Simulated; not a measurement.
# C₁₀H₈: geometry

The task, for C₁₀H₈: geometry.

Method: the levels named in each step.

## (1) The structure to begin with

Bond lengths (14 of 19 bonds, heavy atoms first): C1–C2 1.388 Å, C2–C3 1.387 Å, C3–C4 1.382 Å, C4–C5 1.396 Å, C5–C6 1.392 Å, C6–C7 1.391 Å, C4–C8 1.487 Å, C7–C8 1.396 Å, C8–C9 1.382 Å, C1–C10 1.388 Å, C9–C10 1.387 Å, C1–H11 1.084 Å, C2–H12 1.083 Å, C3–H13 1.085 Å. Angles (14 of 30 angles, heavy atoms first): C1–C2–C3 128.8°, C2–C1–C10 129.9°, C2–C3–C4 128.6°, C3–C4–C5 126.0°, C3–C4–C8 127.6°, C5–C4–C8 106.4°, C4–C5–C6 108.9°, C5–C6–C7 109.6°, C6–C7–C8 108.9°, C4–C8–C7 106.4°, C4–C8–C9 127.6°, C7–C8–C9 126.0°, C8–C9–C10 128.6°, C1–C10–C9 128.8°.

Structure file:

```xyz
18

C    -2.4716    0.2897    0.1242
C    -1.7509    1.4616   -0.0609
C    -0.3784    1.6297   -0.1743
C     0.6147    0.6702   -0.1240
C     1.9865    0.9015   -0.2453
C     2.6583   -0.3132   -0.1433
C     1.7387   -1.3392    0.0505
C     0.4526   -0.7956    0.0682
C    -0.7249   -1.5001    0.2320
C    -2.0256   -1.0179    0.2584
H    -3.5477    0.4140    0.1733
H    -2.3423    2.3666   -0.1306
H    -0.0335    2.6479   -0.3217
H     2.4420    1.8633   -0.3959
H     3.7253   -0.4398   -0.2047
H     1.9726   -2.3819    0.1650
H    -0.6113   -2.5721    0.3554
H    -2.7997   -1.7625    0.3996
```

## (2) A rough first relaxation, PBE-D4/def2-SVP

The input, input.yaml:

```yaml
crystal:
  periodic: [false, false, false]
  atoms:
    - { symbol: C, position_ang: [-2.47155, 0.28966, 0.12416] }
    - { symbol: C, position_ang: [-1.75094, 1.46159, -0.06086] }
    - { symbol: C, position_ang: [-0.37841, 1.62973, -0.17431] }
    - { symbol: C, position_ang: [0.61474, 0.67019, -0.124] }
    - { symbol: C, position_ang: [1.98648, 0.90152, -0.24527] }
    - { symbol: C, position_ang: [2.65828, -0.31325, -0.14333] }
    - { symbol: C, position_ang: [1.73869, -1.33918, 0.05045] }
    - { symbol: C, position_ang: [0.45258, -0.79559, 0.06818] }
    - { symbol: C, position_ang: [-0.72488, -1.50011, 0.23201] }
    - { symbol: C, position_ang: [-2.02556, -1.01789, 0.25836] }
    - { symbol: H, position_ang: [-3.54766, 0.41401, 0.17332] }
    - { symbol: H, position_ang: [-2.34234, 2.3666, -0.13062] }
    - { symbol: H, position_ang: [-0.03345, 2.64786, -0.32172] }
    - { symbol: H, position_ang: [2.44198, 1.86329, -0.39588] }
    - { symbol: H, position_ang: [3.72528, -0.43984, -0.20473] }
    - { symbol: H, position_ang: [1.97255, -2.38195, 0.165] }
    - { symbol: H, position_ang: [-0.61132, -2.57211, 0.35544] }
    - { symbol: H, position_ang: [-2.79973, -1.76247, 0.39955] }
basis:
  gaussian: { orbitals: def2-SVP }
hamiltonian:
  xc: pbe
  dispersion: d4
relax:
  f_tol: 0.03
  max_steps: 200
```

Command:

```
dft run input.yaml --threads 8 --pin off --max-ram 22528MiB --backend cpu --events-out ev --progress --plain --runs-dir out
```

The runs that follow: Relaxation, PBE0-D4/def2-TZVP.

Before running it: what results should come out? Wanted: C1–C2 at PBE0-D4/def2-TZVP; C1–C10 at PBE0-D4/def2-TZVP; C2–C3 at PBE0-D4/def2-TZVP.

**Answer**, as computed:

| quantity | value |
| --- | --- |
| C1–C2 at PBE0-D4/def2-TZVP | 1.389 Å |
| C1–C10 at PBE0-D4/def2-TZVP | 1.389 Å |
| C2–C3 at PBE0-D4/def2-TZVP | 1.389 Å |

The geometry at PBE0-D4/def2-TZVP gives a rotational constant B of 1268.3 MHz for the commonest isotopes; measured is 1254.84 MHz (quoted in “Time-dependent photoionization of azulene: Optically induced anisotropy on the femtosecond scale”, 2008, arxiv:0806.3401), a miss of +1.1 %. Ground-state constants hold zero-point motion. A measured dipole moment of C10H8 is 0.882 D (NIST CCCBDB Release 22 (SRD 101), experimental dipoles); the calculated 1.07 D misses it by +21.1 %. That is PBE0-D4/def2-TZVP.

**Sources of the measured values.**

From “Time-dependent photoionization of azulene: Optically induced anisotropy on the femtosecond scale”, 2008, arxiv:0806.3401, for the gas of C10H8: rotational constant 1254.84 ± 0.000066 MHz.

From NIST CCCBDB Release 22 (SRD 101), experimental dipoles, for the gas of C10H8: dipole moment 0.882 D.

Run times: of two timed runs behind this (inputs of 18 atoms), the shorter took 3.9 s of wall time and the longer 25 s, on 8 threads of Intel Xeon 6975P-C (Granite Rapids). For example: PBE0-D4/def2-TZVP relaxation, 25 s. The hosts were shared, so the times are rough. The program was a development build.
